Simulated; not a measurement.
# Ti2O3: convergence and cost, part 2 of 2

Aim, for Ti2O3: test the length of the Broyden history, then test the mixing preconditioner.

DFT PBE, scalar-relativistic, plane waves, PAW. Earlier steps stand in the parts before.

## 8. Mixing preconditioner: none

File input.yaml:

```yaml
crystal:
  lattice:
    - [2.5745011249, 1.4863889175, 4.54733]
    - [-2.5745011249, 1.4863889175, 4.54733]
    - [0.0, -2.972777835, 4.54733]
  atoms:
    - { symbol: Ti, position: [0.845, 0.845, 0.845] }
    - { symbol: Ti, position: [0.655, 0.655, 0.655] }
    - { symbol: Ti, position: [0.155, 0.155, 0.155] }
    - { symbol: Ti, position: [0.345, 0.345, 0.345] }
    - { symbol: O, position: [0.067, 0.433, 0.75] }
    - { symbol: O, position: [0.75, 0.067, 0.433] }
    - { symbol: O, position: [0.433, 0.75, 0.067] }
    - { symbol: O, position: [0.933, 0.567, 0.25] }
    - { symbol: O, position: [0.25, 0.933, 0.567] }
    - { symbol: O, position: [0.567, 0.25, 0.933] }
basis:
  ecutwfc: 420
kpoints:
  mp_grid: { grid: [12, 12, 12] }
hamiltonian:
  xc: pbe
scf:
  occupations: { method: gaussian, width: 0.1 }
  mixing: { preconditioner: none }
  max_iter: 120
  lower_state_search: "off"
  initial_density: { chi_scale: 0, normalization: atom }
output:
  forces: true
  stress: true
  eigenvalues: true
```

The run is started by

```console
$ dft run input.yaml --threads 2 --pin off --max-ram 5120MiB --backend cpu --events-out ev --progress --plain --runs-dir out
```

Standard output (excerpt; [...] marks lines left out):

```text
Warning: RAYON_NUM_THREADS=2 ignored (pool sized by the plan → 2); use --threads N
[...]
Pseudopotentials: kind: paw
Pseudopotential: Ti, paw, valence charge 12, recommended cutoff 420 eV (normal), Ti.paw
Pseudopotential: O, paw, valence charge 6, recommended cutoff 420 eV (normal), O.paw
Functional definition: PBE
[...]
Crystal: 10 atoms, lattice volume = 104.408 Å³
Basis set: ecut = 420 eV, 2019 PW (Γ), exchange–correlation on 80×80×80 points (8 copies of the dense FFT grid, shifted against one another)
Bands: 52, of which v1, the nominal top of the filled ones, is band 42 counted from 1 (41 counted from 0)
Symmetry: 12 space group operations
Space group: R-3c (ITA 167), of the structure as read, at distance tolerance 4.7e-5 Å
k-points: 189 of 1728
[...]
SCF iter   1: F=—  HF=-13427.420768 eV  |F-HF|=—  |Δ(HF+E_count)|=         —  Δρ=1.92e-1  dr2=3.96e1  ethr=3.10e-3  ⟨swp⟩=4.4  Hψ=35160  notcnv=0
[...]
SCF converged after 10 iterations
Free energy (F): -13417.290617 eV
[...]
E sigma→0 (E₀):  -13417.283784 eV
Entropy (-TS):   -0.013666 eV (-1.367 meV/atom)
Fermi energy:    13.422565 eV
[...]
--- Forces (eV/Å), atoms counted from 1 ---
  atom   1  Ti     0.00000000     0.00000000     0.06705079
  atom   2  Ti     0.00000000    -0.00000000    -0.06705079
  atom   3  Ti    -0.00000000    -0.00000000    -0.06705079
  atom   4  Ti     0.00000000     0.00000000     0.06705079
  atom   5  O     -0.20519405    -0.00000000    -0.00000000
  atom   6  O      0.10259703    -0.17770326     0.00000000
  atom   7  O      0.10259703     0.17770326     0.00000000
  atom   8  O      0.20519405     0.00000000     0.00000000
[...]
--- Stress (GPa, compression-positive) ---
       -0.762239      -0.000000      -0.000000
       -0.000000      -0.762239       0.000000
       -0.000000       0.000000       4.780458
  P = ⅓ Tr σ = 1.0853 GPa (10.853 kbar)
--- Band table (eV; the first three rows and the last of 189) ---
[...]
```

Run time: 40 s. Hardware: 2 threads of Intel Xeon at 2.70GHz, shared host; peak memory 0.91 GiB.

Read-out: -1341.7284 eV/atom at zero smearing, pressure 1.09 GPa, largest force 0.205 eV/Å and no gap on the mesh.

## 9. Mixing preconditioner: kerker

Edit input.yaml of step 8 so:

```diff
@@ -24,3 +24,3 @@
   occupations: { method: gaussian, width: 0.1 }
-  mixing: { preconditioner: none }
+  mixing: { preconditioner: kerker }
   max_iter: 120
```

The run is started by

```console
$ dft run input.yaml --threads 2 --pin off --max-ram 5120MiB --backend cpu --events-out ev --progress --plain --runs-dir out
```

Standard output (excerpt; [...] marks lines left out):

```text
Warning: RAYON_NUM_THREADS=2 ignored (pool sized by the plan → 2); use --threads N
[...]
[... 4 set-up lines as earlier in the session ...]
[...]
Crystal: 10 atoms, lattice volume = 104.408 Å³
Basis set: ecut = 420 eV, 2019 PW (Γ), exchange–correlation on 80×80×80 points (8 copies of the dense FFT grid, shifted against one another)
Bands: 52, of which v1, the nominal top of the filled ones, is band 42 counted from 1 (41 counted from 0)
[... 2 set-up lines as earlier in the session ...]
k-points: 189 of 1728
[...]
SCF iter   1: F=—  HF=-13427.420768 eV  |F-HF|=—  |Δ(HF+E_count)|=         —  Δρ=1.92e-1  dr2=3.96e1  ethr=3.10e-3  ⟨swp⟩=4.4  Hψ=35160  notcnv=0
[...]
SCF converged after 10 iterations
Free energy (F): -13417.290617 eV
[...]
E sigma→0 (E₀):  -13417.283784 eV
Entropy (-TS):   -0.013666 eV (-1.367 meV/atom)
Fermi energy:    13.422586 eV
[...]
--- Forces (eV/Å), atoms counted from 1 ---
  atom   1  Ti     0.00000000     0.00000000     0.06707398
  atom   2  Ti     0.00000000    -0.00000000    -0.06707398
  atom   3  Ti    -0.00000000    -0.00000000    -0.06707398
  atom   4  Ti    -0.00000000     0.00000000     0.06707398
  atom   5  O     -0.20518226    -0.00000000    -0.00000000
  atom   6  O      0.10259113    -0.17769305     0.00000000
  atom   7  O      0.10259113     0.17769305     0.00000000
  atom   8  O      0.20518226     0.00000000     0.00000000
[...]
--- Stress (GPa, compression-positive) ---
       -0.762209      -0.000000      -0.000000
       -0.000000      -0.762209       0.000000
       -0.000000       0.000000       4.780744
  P = ⅓ Tr σ = 1.0854 GPa (10.854 kbar)
--- Band table (eV; the first three rows and the last of 189) ---
[...]
```

It took 35 s on 2 threads of Intel Xeon at 2.70GHz, shared host; peak memory 0.91 GiB.

This run gives -1341.7284 eV/atom at zero smearing, pressure 1.09 GPa, largest force 0.205 eV/Å and no gap on the mesh.

## 10. Mixing preconditioner: kerker-dos

Edit input.yaml of step 9 so:

```diff
@@ -24,3 +24,3 @@
   occupations: { method: gaussian, width: 0.1 }
-  mixing: { preconditioner: kerker }
+  mixing: { preconditioner: kerker_dos }
   max_iter: 120
```

The run is started by

```console
$ dft run input.yaml --threads 2 --pin off --max-ram 5120MiB --backend cpu --events-out ev --progress --plain --runs-dir out
```

Standard output (excerpt; [...] marks lines left out):

```text
Warning: RAYON_NUM_THREADS=2 ignored (pool sized by the plan → 2); use --threads N
[...]
[... 4 set-up lines as earlier in the session ...]
[...]
Crystal: 10 atoms, lattice volume = 104.408 Å³
Basis set: ecut = 420 eV, 2019 PW (Γ), exchange–correlation on 80×80×80 points (8 copies of the dense FFT grid, shifted against one another)
Bands: 52, of which v1, the nominal top of the filled ones, is band 42 counted from 1 (41 counted from 0)
[... 2 set-up lines as earlier in the session ...]
k-points: 189 of 1728
[...]
SCF iter   1: F=—  HF=-13427.420768 eV  |F-HF|=—  |Δ(HF+E_count)|=         —  Δρ=1.92e-1  dr2=3.96e1  ethr=3.10e-3  ⟨swp⟩=4.4  Hψ=35160  notcnv=0
[...]
SCF converged after 10 iterations
Free energy (F): -13417.290617 eV
[...]
E sigma→0 (E₀):  -13417.283784 eV
Entropy (-TS):   -0.013666 eV (-1.367 meV/atom)
Fermi energy:    13.422616 eV
[...]
--- Forces (eV/Å), atoms counted from 1 ---
  atom   1  Ti     0.00000000     0.00000000     0.06699312
  atom   2  Ti     0.00000000    -0.00000000    -0.06699312
  atom   3  Ti    -0.00000000    -0.00000000    -0.06699312
  atom   4  Ti    -0.00000000     0.00000000     0.06699312
  atom   5  O     -0.20519978    -0.00000000    -0.00000000
  atom   6  O      0.10259989    -0.17770822     0.00000000
  atom   7  O      0.10259989     0.17770822     0.00000000
  atom   8  O      0.20519978     0.00000000     0.00000000
[...]
--- Stress (GPa, compression-positive) ---
       -0.761951      -0.000000      -0.000000
       -0.000000      -0.761951       0.000000
       -0.000000       0.000000       4.780595
  P = ⅓ Tr σ = 1.0856 GPa (10.856 kbar)
--- Band table (eV; the first three rows and the last of 189) ---
[...]
```

It took 36 s on 2 threads of Intel Xeon at 2.70GHz, shared host; peak memory 0.91 GiB.

Read-out: -1341.7284 eV/atom at zero smearing, pressure 1.09 GPa, largest force 0.205 eV/Å and no gap on the mesh.

## 11. Mixing preconditioner set to ldos

Edit input.yaml of step 10 so:

```diff
@@ -24,3 +24,3 @@
   occupations: { method: gaussian, width: 0.1 }
-  mixing: { preconditioner: kerker_dos }
+  mixing: { preconditioner: ldos }
   max_iter: 120
```

The run is started by

```console
$ dft run input.yaml --threads 2 --pin off --max-ram 5120MiB --backend cpu --events-out ev --progress --plain --runs-dir out
```

Standard output (excerpt; [...] marks lines left out):

```text
Warning: RAYON_NUM_THREADS=2 ignored (pool sized by the plan → 2); use --threads N
[...]
[... 4 set-up lines as earlier in the session ...]
[...]
Crystal: 10 atoms, lattice volume = 104.408 Å³
Basis set: ecut = 420 eV, 2019 PW (Γ), exchange–correlation on 80×80×80 points (8 copies of the dense FFT grid, shifted against one another)
Bands: 52, of which v1, the nominal top of the filled ones, is band 42 counted from 1 (41 counted from 0)
[... 2 set-up lines as earlier in the session ...]
k-points: 189 of 1728
[...]
SCF iter   1: F=—  HF=-13427.420768 eV  |F-HF|=—  |Δ(HF+E_count)|=         —  Δρ=1.92e-1  dr2=3.96e1  ethr=3.10e-3  ⟨swp⟩=4.4  Hψ=35160  notcnv=0
[...]
SCF converged after 9 iterations
Free energy (F): -13417.290617 eV
[...]
E sigma→0 (E₀):  -13417.283784 eV
Entropy (-TS):   -0.013666 eV (-1.367 meV/atom)
Fermi energy:    13.422625 eV
[...]
--- Forces (eV/Å), atoms counted from 1 ---
  atom   1  Ti     0.00000000     0.00000000     0.06705698
  atom   2  Ti     0.00000000    -0.00000000    -0.06705698
  atom   3  Ti    -0.00000000    -0.00000000    -0.06705698
  atom   4  Ti    -0.00000000     0.00000000     0.06705698
  atom   5  O     -0.20518098    -0.00000000    -0.00000000
  atom   6  O      0.10259049    -0.17769194     0.00000000
  atom   7  O      0.10259049     0.17769194     0.00000000
  atom   8  O      0.20518098     0.00000000     0.00000000
[...]
--- Stress (GPa, compression-positive) ---
       -0.761915      -0.000000      -0.000000
       -0.000000      -0.761915       0.000000
       -0.000000       0.000000       4.780749
  P = ⅓ Tr σ = 1.0856 GPa (10.856 kbar)
--- Band table (eV; the first three rows and the last of 189) ---
[...]
```

It took 38 s on 2 threads of Intel Xeon at 2.70GHz, shared host; peak memory 0.91 GiB.

This run gives -1341.7284 eV/atom at zero smearing, pressure 1.09 GPa, largest force 0.205 eV/Å and no gap on the mesh.

## 12. Summary: the mixing preconditioner

Each run starts from the atoms' densities, without the program's better default start.

```
mixing preconditioner  converged  SCF cycles  energy above the lowest (meV/atom)  CPU time
                 none        yes          10                                0.00      79 s
               kerker        yes          10                                0.00      70 s
           kerker-dos        yes          10                                0.00      72 s
                 ldos        yes           9                                0.00      75 s
```

Times: CPU seconds on a shared machine, a rough guide.

Residual dr2 (eV) at cycles 1, 3, 5 and 9:

```
mixing preconditioner        1        3        5        9
                 none  4.0e+01  7.2e-01  6.8e-02  1.9e-08
               kerker  4.0e+01  6.9e-01  9.1e-03  8.1e-07
           kerker-dos  4.0e+01  7.4e-01  6.4e-02  5.1e-07
                 ldos  4.0e+01  4.2e+00  4.1e-03  1.4e-08
```

## 13. Results

The summary covers parts 1 to 2.

| quantity | value |
| --- | --- |
| fewest cycles, length of the Broyden history | 11 with 8 |
| fewest cycles, mixing preconditioner | 9 with ldos |

What this shows: Cycles by length of the Broyden history: 11 for 8, up to 13 for 2. All converged runs end on the same energy: here the setting changes the path, not the answer. For the mixing preconditioner, the fewest cycles, 9, come with ldos; the most, 10, with none, kerker and kerker-dos. A difference of one cycle can be an accident of the threshold. Spin polarisation is off in the runs that give these values; a magnetic solution could lie lower. Ti2O3 is measured to have a gap, so the metal found with PBE is a failure of that level.
